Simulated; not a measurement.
# BeBH3 (singlet): one geometry, many settings at distance Be2–H5 = 1.654 Å

What do other methods and options give for BeBH3 (singlet) at this geometry, and how long do they take?

The runs use an electronic-structure code, Gaussian basis; the settings change from run to run.

38 further runs of the same task are left out: 22 for a known fault of the program, 13 that didn't finish, 3 set aside as unsound or not needed. Runs told in other sessions of the task aren't counted.

## Step 1: The geometry

The geometry derives from a PBE0/def2-TZVP stationary point (not a proven minimum). One bond is set to the value named and the two fragments are kept rigid.

5 atoms, charge 0, spin multiplicity 1.

Atoms are counted from 1 here; the program's logs count them from 0.

Bond lengths: B1–Be2 1.873 Å, B1–H3 1.202 Å, B1–H4 1.202 Å, Be2–H5 1.654 Å. Angles: Be2–B1–H3 123.4°, Be2–B1–H4 123.4°, H3–B1–H4 113.2°, B1–Be2–H5 180.0°.

## Step 2: CCSDT on UHF/def2-SVP

in.yaml reads:

```yaml
crystal:
  periodic: [false, false, false]
  atoms:
    - {symbol: B, position_ang: [0.000000, 0.000000, 0.836093]}
    - {symbol: Be, position_ang: [0.000000, 0.000000, -1.037068]}
    - {symbol: H, position_ang: [0.000000, 1.003181, 1.497949]}
    - {symbol: H, position_ang: [0.000000, -1.003180, 1.497949]}
    - {symbol: H, position_ang: [0.000000, 0.000000, -2.691068]}
basis:
  gaussian: {orbitals: def2-SVP}
magnetization: {spin_polarized: true, initial_magnetization: 0}
correlation: {method: ccsdt, electrons: outside_noble_gas}
accuracy: high
```

Launch:

```console
$ dft run in.yaml --threads 1 --pin off --events-out ev --progress --plain --max-ram 2393MiB
```

Log, cut to the lines that bear on the results:

```text
Functional definition: HF
  name "HF"
  cite "Fock, Z. Phys. 61, 126 (1930) doi:10.1007/BF01340294"
  parent pbe
[...]
851 factors; integrals over basis functions are off by at most 8.2e-9 eV
[...]
mean field -1114.18696680 eV, -40.9456158067 hartree, gradient 4.1e-8 eV, S^2 0.000000; 4 other end points of the search recorded, 0 dependent functions left out
determinant -1114.18696680 eV, -40.9456158067 hartree, with singles and doubles -1118.14628796 eV, -41.0911181759 hartree
determinant -1111.24016271 eV, -40.8373227539 hartree, with singles and doubles -1115.26048711 eV, -40.9850669505 hartree
2 core orbitals not correlated: weight in the atoms' cores, before any rotation towards them, 1.000 or more for the frozen orbitals, at most 0.000 for the correlated occupied ones
reference -1114.18696680 eV, -40.9456158067 hartree; 4, 4 occupied and 32, 32 virtual orbitals, 851 factors
second order -3.10832886 eV of doubles, -0.00000000 eV of singles
cycle   1  -3.71769249 eV  change   -6.1e-1 eV  update   6.2e-2
[...]
cycle  25  -4.04425378 eV  change   4.0e-10 eV  update  4.9e-10
Total energy: -1118.23122058 eV, -41.0942393919 hartree
```

It took 5 s on 1 thread of AMD EPYC 9B14, shared host.

From the report: ⟨S²⟩ of the determinant 0.000 (pure singlet: 0.00); correlation -4.0443 eV; T1 0.009; largest double amplitude 0.05.

## Step 3: CCSD(T) on UHF/6-31G

in.yaml, as its differences from that of step 2:

```diff
@@ -9,5 +9,5 @@
 basis:
-  gaussian: {orbitals: def2-SVP}
+  gaussian: {orbitals: 6-31G}
 magnetization: {spin_polarized: true, initial_magnetization: 0}
-correlation: {method: ccsdt, electrons: outside_noble_gas}
-accuracy: high
+correlation: {method: ccsd_t, electrons: outside_noble_gas}
+scf: {lower_state_search: off}
```

The command is unchanged.

Log, cut to the lines that bear on the results:

```text
Functional definition: HF
  name "HF"
  cite "Fock, Z. Phys. 61, 126 (1930) doi:10.1007/BF01340294"
  parent pbe
[...]
347 factors; integrals over basis functions are off by at most 2.5e-4 eV
[...]
mean field -1114.70201193 eV, -40.9645433664 hartree, gradient 8.8e-7 eV, S^2 0.000000; 0 other end points of the search recorded, 0 dependent functions left out
2 core orbitals not correlated: weight in the atoms' cores, before any rotation towards them, 1.000 or more for the frozen orbitals, at most 0.000 for the correlated occupied ones
reference -1114.70201193 eV, -40.9645433664 hartree; 4, 4 occupied and 18, 18 virtual orbitals, 347 factors
second order -2.03036684 eV of doubles, -0.00000000 eV of singles
cycle   1  -2.49713409 eV  change   -4.7e-1 eV  update   5.7e-2
[...]
cycle   9  -2.72311833 eV  change    7.0e-6 eV  update   7.7e-6
perturbative correction -0.04557598 eV, -0.0016748865 hartree
Total energy: -1117.47070625 eV, -41.0662910059 hartree
Checks for a lower state left out: stability, starts, cluster_reference, orbital_swaps, neighbouring_geometries, increment
```

It took 0.27 s on 1 thread of AMD EPYC 9B14, shared host.

From the report: ⟨S²⟩ of the determinant 0.000 (pure singlet: 0.00); correlation -2.7687 eV; T1 0.010; largest double amplitude 0.06.

## Step 4: CCSDT(Q)/B/6-31G

in.yaml, as its differences from that of step 3:

```diff
@@ -10,4 +10,5 @@
   gaussian: {orbitals: 6-31G}
-magnetization: {spin_polarized: true, initial_magnetization: 0}
-correlation: {method: ccsd_t, electrons: outside_noble_gas}
-scf: {lower_state_search: off}
+magnetization: {spin_polarized: false}
+hamiltonian: {xc: {name: PBE}}
+correlation: {method: ccsdt_q_b, electrons: valence, diis_vectors: 4}
+output: {forces: true}
```

Same command.

Log, cut to the lines that bear on the results:

```text
Functional definition: PBE
  name "PBE"
  cite "Perdew, Burke & Ernzerhof, Phys. Rev. Lett. 77, 3865 (1996) doi:10.1103/PhysRevLett.77.3865"
  parent pbe
[...]
548 factors; integrals over basis functions are off by at most 2.3e-7 eV
[...]
mean field -1120.99721730 eV, -41.1958878966 hartree, gradient 7.7e-7 eV, S^2 0.000000; 0 other end points of the search recorded, 0 dependent functions left out
1 core orbitals not correlated: weight in the atoms' cores, before any rotation towards them, 1.000 or more for the frozen orbitals, at most 0.000 for the correlated occupied ones
reference -1114.51361491 eV, -40.9576199035 hartree; 5, 5 occupied and 18, 18 virtual orbitals, 548 factors
second order -2.13448041 eV of doubles, -0.12837679 eV of singles
cycle   1  -2.70529309 eV  change   -4.5e-1 eV  update   5.7e-2
[...]
cycle  15  -2.97119701 eV  change   -2.9e-7 eV  update   8.8e-7
perturbative correction -0.00176889 eV, -0.0000650054 hartree
[...]
Total energy: -1117.48658081 eV, -41.0668743852 hartree
Atom 0 at     0.000000     0.000000     0.836093 Å, force     0.000000     0.000000     0.151877 eV/Å
Atom 1 at     0.000000     0.000000    -1.037068 Å, force     0.000000     0.000000    -2.611851 eV/Å
Atom 2 at     0.000000     1.003181     1.497949 Å, force    -0.000000     0.259881     0.096878 eV/Å
Atom 3 at     0.000000    -1.003180     1.497949 Å, force     0.000000    -0.259881     0.096878 eV/Å
Atom 4 at     0.000000     0.000000    -2.691068 Å, force     0.000000    -0.000000     2.266217 eV/Å
Dipole moment:    -0.000000     0.000000     0.174109 e Å
```

Wall time 7 s (1 thread of AMD EPYC 9B14, shared host).

From the report: correlation -2.9730 eV; T1 0.014; largest double amplitude 0.07. The orbitals are Kohn-Sham ones, so correlation energy and T1 don't compare with those on Hartree-Fock orbitals.

## Step 5: CCSD on UHF/6-31++G**

in.yaml, as its differences from that of step 4:

```diff
@@ -9,6 +9,6 @@
 basis:
-  gaussian: {orbitals: 6-31G}
-magnetization: {spin_polarized: false}
-hamiltonian: {xc: {name: PBE}}
-correlation: {method: ccsdt_q_b, electrons: valence, diis_vectors: 4}
+  gaussian: {orbitals: "6-31++G**"}
+magnetization: {spin_polarized: true, initial_magnetization: 0}
+correlation: {method: ccsd, electrons: all}
+accuracy: high
 output: {forces: true}
```

Launched as before.

Log, cut to the lines that bear on the results:

```text
Functional definition: HF
  name "HF"
  cite "Fock, Z. Phys. 61, 126 (1930) doi:10.1007/BF01340294"
  parent pbe
[...]
1121 factors; integrals over basis functions are off by at most 2.9e-9 eV
[...]
mean field -1115.18450107 eV, -40.9822745153 hartree, gradient 1.4e-8 eV, S^2 0.000000; 3 other end points of the search recorded, 0 dependent functions left out
determinant -1115.18450107 eV, -40.9822745153 hartree, with singles and doubles -1119.59073634 eV, -41.1442006748 hartree
determinant -1112.28456616 eV, -40.8757038729 hartree, with singles and doubles -1116.69426646 eV, -41.0377573700 hartree
reference -1115.18450107 eV, -40.9822745153 hartree; 6, 6 occupied and 50, 50 virtual orbitals, 1121 factors
second order -3.54439046 eV of doubles, -0.00000000 eV of singles
cycle   1  -4.35444389 eV  change   -3.4e-1 eV  update   1.8e-2
[...]
cycle  19  -4.36511628 eV  change   6.1e-10 eV  update  8.9e-10
[...]
Total energy: -1119.54961735 eV, -41.1426895797 hartree
Atom 0 at     0.000000     0.000000     0.836093 Å, force    -0.000000    -0.000000     0.268671 eV/Å
Atom 1 at     0.000000     0.000000    -1.037068 Å, force    -0.000000     0.000000    -2.623938 eV/Å
Atom 2 at     0.000000     1.003181     1.497949 Å, force    -0.000000    -0.126726    -0.135089 eV/Å
Atom 3 at     0.000000    -1.003180     1.497949 Å, force     0.000000     0.126726    -0.135089 eV/Å
Atom 4 at     0.000000     0.000000    -2.691068 Å, force     0.000000    -0.000000     2.625445 eV/Å
Dipole moment:    -0.000000     0.000000     0.176364 e Å
```

Wall time 12 s (1 thread of AMD EPYC 9B14, shared host); peak memory 0.42 GiB.

From the report: ⟨S²⟩ of the determinant 0.000 (pure singlet: 0.00); correlation -4.3651 eV; T1 0.008; largest double amplitude 0.04.

## Step 6: CCSDT(Q)/B on RHF/6-31G*

in.yaml, as its differences from that of step 5:

```diff
@@ -9,6 +9,7 @@
 basis:
-  gaussian: {orbitals: "6-31++G**"}
-magnetization: {spin_polarized: true, initial_magnetization: 0}
-correlation: {method: ccsd, electrons: all}
+  gaussian: {orbitals: "6-31G*"}
+magnetization: {spin_polarized: false}
+correlation: {method: ccsdt_q_b, electrons: all}
 accuracy: high
+scf: {omitted_lower_state_checks: [cluster_reference]}
 output: {forces: true}
```

Same command.

Log, cut to the lines that bear on the results:

```text
Functional definition: HF
  name "HF"
  cite "Fock, Z. Phys. 61, 126 (1930) doi:10.1007/BF01340294"
  parent pbe
[...]
753 factors; integrals over basis functions are off by at most 3.3e-9 eV
[...]
mean field -1115.06648919 eV, -40.9779376586 hartree, gradient 2.1e-8 eV, S^2 0.000000; 0 other end points of the search recorded, 0 dependent functions left out
reference -1115.06648919 eV, -40.9779376586 hartree; 6, 6 occupied and 30, 30 virtual orbitals, 753 factors
second order -3.03305673 eV of doubles, -0.00000000 eV of singles
cycle   1  -3.58125228 eV  change   -5.5e-1 eV  update   6.4e-2
[...]
cycle  25  -3.92334236 eV  change  -1.2e-10 eV  update  6.6e-10
perturbative correction -0.00225099 eV, -0.0000827224 hartree
[...]
Total energy: -1118.99208254 eV, -41.1222005532 hartree
Atom 0 at     0.000000     0.000000     0.836093 Å, force     0.000000     0.000000     0.010669 eV/Å
Atom 1 at     0.000000     0.000000    -1.037068 Å, force    -0.000000    -0.000000    -2.509170 eV/Å
Atom 2 at     0.000000     1.003181     1.497949 Å, force    -0.000000     0.077537    -0.004009 eV/Å
Atom 3 at     0.000000    -1.003180     1.497949 Å, force     0.000000    -0.077537    -0.004009 eV/Å
Atom 4 at     0.000000     0.000000    -2.691068 Å, force    -0.000000    -0.000000     2.506519 eV/Å
Dipole moment:    -0.000000    -0.000000     0.163350 e Å
Checks for a lower state left out: cluster_reference
```

Run time: 1.8 min. Hardware: 1 thread of AMD EPYC 9B14, shared host; peak memory 1.4 GiB.

From the report: correlation -3.9256 eV; T1 0.010; largest double amplitude 0.06.

## Step 7: The runs in one table

Where basis and cores are those of an earlier FCI/6-31G run (-1117.4892 eV), and the records show the same count of frozen orbitals and kind of state, the miss against it is given; a blank cell means that this couldn't be shown.

| level | correlated | functions | energy (eV) | from FCI (meV) | time |
| --- | --- | --- | --- | --- | --- |
| CCSDT on UHF/def2-SVP | outside noble gas | 38 | -1118.2312 |  | 5 s |
| CCSD(T) on UHF/6-31G | outside noble gas | 24 | -1117.4707 | 18.5 | 0.27 s |
| CCSDT(Q)/B/6-31G (on PBE orbitals) | valence | 24 | -1117.4866 |  | 7 s |
| CCSD on UHF/6-31++G** | all | 56 | -1119.5496 |  | 12 s |
| CCSDT(Q)/B on RHF/6-31G* | all | 36 | -1118.9921 |  | 1.8 min |

## Step 8: Outcome

| quantity | value |
| --- | --- |
| runs | 5 |
| quickest | CCSD(T) on UHF/6-31G, 0.27 s |
| slowest | CCSDT(Q)/B on RHF/6-31G*, 1.8 min |

**Reading.** Total energies in different bases, with other cores or another treatment of relativity can't be set against each other. CCSDT(Q)/B on RHF/6-31G* took 408 times as long as CCSD(T) on UHF/6-31G; the jobs differ in more than the method.
